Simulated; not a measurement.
# TiPd3: single points about a listed cell, part 2 of 2

How do energy, forces, pressure and gap of TiPd3 change under moves of single atoms, random distortions, further strains and shifts, other functionals? Each case is one self-consistent run.

DFT PBE, scalar-relativistic, plane waves, PAW. The steps go on from the part before.

## (7) A change within the space group

Against the listed cell: strain xx, yy, zz, yz, xz, xy = -3.2, -3.2, -3.2, +0.0, +0.0, +0.0 %.

input.yaml reads:

```yaml
crystal:
  lattice:
    - [3.696614, 0.0, 0.0]
    - [0.0, 3.696614, 0.0]
    - [0.0, 0.0, 3.696614]
  atoms:
    - { symbol: Ti, position: [0.0, 0.0, 0.0] }
    - { symbol: Pd, position: [0.0, 0.5, 0.5] }
    - { symbol: Pd, position: [0.5, 0.0, 0.5] }
    - { symbol: Pd, position: [0.5, 0.5, 0.0] }
basis:
  ecutwfc: 420
kpoints:
  mp_grid: { grid: [12, 12, 12] }
hamiltonian:
  xc: pbe
scf:
  occupations: { method: gaussian, width: 0.1 }
output:
  forces: true
  stress: true
  eigenvalues: true
  populations: true
```

Launch:

```
$ dft run input.yaml --threads 1 --pin off --max-ram 1331MiB --backend cpu --events-out ev --progress --plain --runs-dir out
```

Standard output:

```text
Warning: RAYON_NUM_THREADS=1 ignored (pool sized by the plan → 1); use --threads N
Engine: dft, x86_64-unknown-linux-gnu
Pseudopotentials: kind: paw
Pseudopotential: Ti, paw, valence charge 12, recommended cutoff 420 eV (normal), Ti.paw
Pseudopotential: Pd, paw, valence charge 18, recommended cutoff 420 eV (normal), Pd.paw
Functional definition: PBE
  parameter kappa = 0.804
  parameter beta = 0.06672455060314922
  exchange = pbe_x(kappa = kappa, mu = beta*pi^2/3)
  correlation = pbe_c(beta = beta)
Crystal: 4 atoms, lattice volume = 50.514 Å³
Basis set: ecut = 420 eV, 1021 PW (Γ), exchange–correlation on 50×50×50 points (8 copies of the dense FFT grid, shifted against one another)
Bands: 40, of which v1, the nominal top of the filled ones, is band 33 counted from 1 (32 counted from 0)
Symmetry: 48 space group operations
Space group: Pm-3m (ITA 221), of the structure as read, at distance tolerance 3.7e-5 Å
k-points: 84 of 1728
Non-local potential: Ti, projectors of the file, l = 0: 3, l = 1: 2, l = 2: 3, l = 3: 1
Non-local potential: Pd, projectors of the file, l = 0: 2, l = 1: 2, l = 2: 2, l = 3: 1
PAW form: soft (Blöchl's): semilocal exchange-correlation on the pseudo side does not see the compensation charge
PAW one-centre angular grid: Ti, 590 points (default); XC on 64 Gauss nodes
PAW one-centre angular grid: Pd, 590 points (default); XC on 64 Gauss nodes
Initial density: superposition of atomic densities (neutral atoms: chi_scale 0, normalization atom), corrected by the library's trained network
Initial wavefunctions: pseudopotential atomic-orbital guess
Functional: x = pbe(κ = 0.804, μ = 0.2195149727645171), c = pbe(β = 0.06672455060314922)
SCF iter   1: F=—  HF=-23419.483750 eV  |F-HF|=—  |Δ(HF+E_count)|=         —  Δρ=7.37e-3  dr2=2.19e-2  ethr=1.77e-3  ⟨swp⟩=5.6  Hψ=12008  notcnv=0
preconditioner: auto → Kerker (q_TF=auto, 2.853 Å⁻¹)  [metal: Δε(μ)=0.085 eV  Ē_g=6.553 eV  σ=0.100 eV  W_gap=0.43  n_scr=18 (ndim 8)  ℏωp=30.5 eV  f_vac=0.000  D(μ)=0.86/eV (n_scr^D=6)]
SCF iter   2: F=—  HF=-23419.482581 eV  |F-HF|=—  |Δ(HF+E_count)|=   1.17e-3  Δρ=4.19e-3  dr2=8.06e-3  ethr=3.31e-5  ⟨swp⟩=1.1  Hψ=4056  notcnv=0
SCF iter   3: F=—  HF=-23419.481815 eV  |F-HF|=—  |Δ(HF+E_count)|=   7.66e-4  Δρ=4.12e-4  dr2=9.12e-5  ethr=1.22e-5  ⟨swp⟩=1.7  Hψ=3360  notcnv=0
SCF iter   4: F=—  HF=-23419.481948 eV  |F-HF|=—  |Δ(HF+E_count)|=   1.33e-4  Δρ=8.80e-5  dr2=3.80e-6  ethr=1.38e-7  ⟨swp⟩=2.1  Hψ=4535  notcnv=0
SCF iter   5: F=—  HF=-23419.481948 eV  |F-HF|=—  |Δ(HF+E_count)|=   6.27e-7  Δρ=2.38e-5  dr2=4.15e-7  ethr=5.76e-9  ⟨swp⟩=2.0  Hψ=4588  notcnv=0
SCF iter   6: F=-23419.481948 eV  HF=-23419.481948 eV  |F-HF|=1.40e-8  |Δ(HF+E_count)|=   8.45e-8  Δρ=7.87e-6  dr2=2.51e-8  ethr=1.52e-10  ⟨swp⟩=7.2  Hψ=12232  notcnv=0
SCF 1 converged in 6 iterations: F = -23419.481948 eV  dr2 = 2.51e-8
SCF converged after 6 iterations
Free energy (F): -23419.481948 eV
Harris-Foulkes:  -23419.481948 eV  (|F-HF|=1.40e-8)
Internal energy: -23419.477602 eV  (E = F + TS)
E sigma→0 (E₀):  -23419.479775 eV
Entropy (-TS):   -0.004346 eV (-1.086 meV/atom)
Fermi energy:    24.054531 eV
--- Per-component energies (eV) ---
  E_band       = -321.013799
  E_kinetic    = 1836.202308
  E_local      = -5428.300444  (includes V_loc(G=0)·N_el)
  E_nonlocal   = 654.172648
  E_hartree    = 2273.939289
  E_xc         = -614.368988
  E_vxc        = -771.658090  (∫ρ·V_xc dr)
  E_paw        = -12297.947890  (= ΣΔE_a)
  E_vpaw       = -1159.317458  (= ΣTr[D̂ρ^β])
  E_aug_tail   = 0.000650  (compensation charges beyond the density's cutoff)
  E_ewald      = -9843.175175
  E_smearing   = -0.004346  (= −TS)
  E_closure    = -0.000000  (closes the sum)
  Σ components = -23419.481948   (vs F -23419.481948, Δ=0.00e0)
--- Forces (eV/Å), atoms counted from 1 ---
  atom   1  Ti    -0.00000000    -0.00000000     0.00000000
  atom   2  Pd     0.00000000     0.00000000    -0.00000000
  atom   3  Pd     0.00000000    -0.00000000     0.00000000
  atom   4  Pd     0.00000000    -0.00000000     0.00000000
  max |Σ_I F_I| component: 2.75e-28 eV/Å
--- Stress (GPa, compression-positive) ---
       50.570095       0.000000       0.000000
       -0.000000      50.570095       0.000000
        0.000000       0.000000      50.570095
  P = ⅓ Tr σ = 50.5701 GPa (505.701 kbar)
--- Band table (eV; the first three rows and the last of 84) ---
  k-point 0: bands = ["-61.6537", "-61.5441", "-61.5441", "-33.9509", "-27.5905", "-27.5905", "-27.5905", "-27.3501", "-27.3501", "-27.3501", "-27.0720", "-27.0720", "-27.0720", "-10.2191", "-10.2191", "-10.2191", "15.0126", "16.3531", "16.6606", "16.6606", "16.9568", "16.9568", "16.9568", "20.0064", "20.0064", "20.0064", "21.9077", "21.9077", "22.8601", "23.4578", "23.4578", "23.4578", "25.4761", "25.4761", "26.2462", "26.2462", "26.2462", "26.7089", "26.7089", "26.7089"]
  k-point 1: bands = ["-61.6521", "-61.5458", "-61.5441", "-33.9512", "-27.5858", "-27.5858", "-27.5830", "-27.3515", "-27.3515", "-27.3506", "-27.0799", "-27.0754", "-27.0754", "-10.2229", "-10.2198", "-10.2198", "15.1113", "16.4152", "16.7095", "16.7356", "16.9935", "17.0183", "17.0183", "19.9496", "20.0386", "20.0386", "21.8350", "21.9193", "22.7883", "23.1869", "23.1869", "23.4580", "25.3238", "25.4229", "25.7532", "25.7532", "26.2410", "26.4105", "27.4274", "27.4274"]
  k-point 2: bands = ["-61.6472", "-61.5506", "-61.5440", "-33.9520", "-27.5724", "-27.5724", "-27.5610", "-27.3558", "-27.3558", "-27.3519", "-27.1027", "-27.0847", "-27.0847", "-10.2334", "-10.2220", "-10.2220", "15.3994", "16.5943", "16.8482", "16.9533", "17.1008", "17.2011", "17.2011", "19.7877", "20.1269", "20.1269", "21.6275", "21.9488", "22.5360", "22.5360", "22.5772", "23.4586", "24.7417", "25.2233", "25.2233", "25.2797", "25.8421", "26.2274", "28.5036", "28.5036"]
  k-point 83: bands = ["-61.5800", "-61.5800", "-61.5800", "-33.9465", "-27.6476", "-27.6073", "-27.6073", "-27.6073", "-27.1855", "-27.1855", "-27.1855", "-27.0316", "-27.0316", "-10.2402", "-10.2402", "-10.2402", "16.7376", "16.8728", "16.8728", "16.8728", "19.2127", "19.2127", "19.2127", "20.0721", "20.0721", "20.0721", "20.5193", "20.5193", "22.9831", "22.9831", "22.9831", "23.8459", "23.9889", "23.9889", "23.9889", "25.2580", "25.2580", "25.2580", "25.7175", "25.7175"]
--- Löwdin populations: 4 sites ---
  site symbol       q [e]
     0     Ti     12.6646
     1     Pd     17.3130
     2     Pd     17.3130
     3     Pd     17.3130
  spilling = 0.021160 (of n_electrons = 66.000000)
```

Run time: 4.8 s. Hardware: 1 thread of an x86-64 CPU, shared host; peak memory 0.45 GiB.

Site by site:

```csv
atom,Löwdin electrons
Ti1,12.66
Pd2,17.31
Pd3,17.31
Pd4,17.31
```

The Löwdin counts miss 1.40 of the 66 electrons, which the atomic orbitals do not span, so they are no charges.

## (8) A change within the space group

What differs from the listed cell: strain xx, yy, zz, yz, xz, xy = +2.1, +2.1, +2.1, +0.0, +0.0, +0.0 %.

input.yaml, as its differences from that of step 7:

```diff
@@ -2,5 +2,5 @@
   lattice:
-    - [3.696614, 0.0, 0.0]
-    - [0.0, 3.696614, 0.0]
-    - [0.0, 0.0, 3.696614]
+    - [3.9004492, 0.0, 0.0]
+    - [0.0, 3.9004492, 0.0]
+    - [0.0, 0.0, 3.9004492]
   atoms:
@@ -22,2 +22 @@
   eigenvalues: true
-  populations: true
```

Launch:

```
$ dft run input.yaml --threads 1 --pin off --max-ram 1331MiB --backend cpu --events-out ev --progress --plain --runs-dir out
```

Standard output (excerpt; [...] marks lines left out):

```text
Warning: RAYON_NUM_THREADS=1 ignored (pool sized by the plan → 1); use --threads N
[...]
[... 4 set-up lines as earlier in the session ...]
[...]
Crystal: 4 atoms, lattice volume = 59.339 Å³
Basis set: ecut = 420 eV, 1189 PW (Γ), exchange–correlation on 54×54×54 points (8 copies of the dense FFT grid, shifted against one another)
Bands: 40, of which v1, the nominal top of the filled ones, is band 33 counted from 1 (32 counted from 0)
[... 2 set-up lines as earlier in the session ...]
k-points: 84 of 1728
[...]
SCF iter   1: F=—  HF=-23420.781950 eV  |F-HF|=—  |Δ(HF+E_count)|=         —  Δρ=4.07e-3  dr2=2.41e-3  ethr=1.77e-3  ⟨swp⟩=5.1  Hψ=11633  notcnv=0
[...]
SCF iter   6: F=-23420.782914 eV  HF=-23420.782914 eV  |F-HF|=2.49e-9  |Δ(HF+E_count)|=   1.55e-8  Δρ=4.67e-6  dr2=7.91e-9  ethr=1.52e-10  ⟨swp⟩=6.0  Hψ=10826  notcnv=0
[...]
SCF converged after 6 iterations
Free energy (F): -23420.782914 eV
[...]
E sigma→0 (E₀):  -23420.779929 eV
Entropy (-TS):   -0.005970 eV (-1.493 meV/atom)
Fermi energy:    19.688895 eV
[...]
--- Forces (eV/Å), atoms counted from 1 ---
  atom   1  Ti     0.00000000    -0.00000000     0.00000000
  atom   2  Pd     0.00000000    -0.00000000     0.00000000
  atom   3  Pd     0.00000000    -0.00000000     0.00000000
  atom   4  Pd     0.00000000     0.00000000    -0.00000000
[...]
--- Stress (GPa, compression-positive) ---
        3.501689       0.000000       0.000000
        0.000000       3.501689       0.000000
        0.000000       0.000000       3.501689
  P = ⅓ Tr σ = 3.5017 GPa (35.017 kbar)
--- Band table (eV; the first three rows and the last of 84) ---
[...]
```

Wall time 4 s (1 thread of an x86-64 CPU, shared host); peak memory 0.49 GiB.

## (9) Results

This closing draws on all 2 parts.

```
step                                          case  energy (meV/atom)  pressure (GPa)  largest force (eV/Å)  gap on the mesh (eV)
   2  another functional, on a distorted cell: LDA                n/a           -16.0                  0.00                  0.00
   3          a distortion that keeps the symmetry               +0.0            -5.8                  0.00                  0.00
   4                a distortion of lower symmetry             +70.4*             7.9                  1.58                  0.00
   5            a random distortion, cell strained             +77.0*            17.9                  0.67                  0.00
   6                       a single atom displaced            +244.8*            25.8                  4.46                  0.00
   7               a change within the space group             +317.7            50.6                  0.00                  0.00
   8               a change within the space group               -7.4             3.5                  0.00                  0.00
```

Energies are counted from step 3, with the smearing taken to zero; a star marks another k mesh, which can shift energies by itself, so starred rows don't rank against the others. Other atoms or functionals have another zero of energy (n/a). A gap of 0.00 means none on the mesh at this level.

What this shows: Among the distorted cells of the listed formula and level the largest force, 4.46 eV/Å, acts on Pd4 in step 6. The pressure is 50.6 GPa in the smallest cell and -5.8 GPa in the largest; between them shape and moved atoms count too. The distorted cells of the listed formula and level show no gap on the mesh.
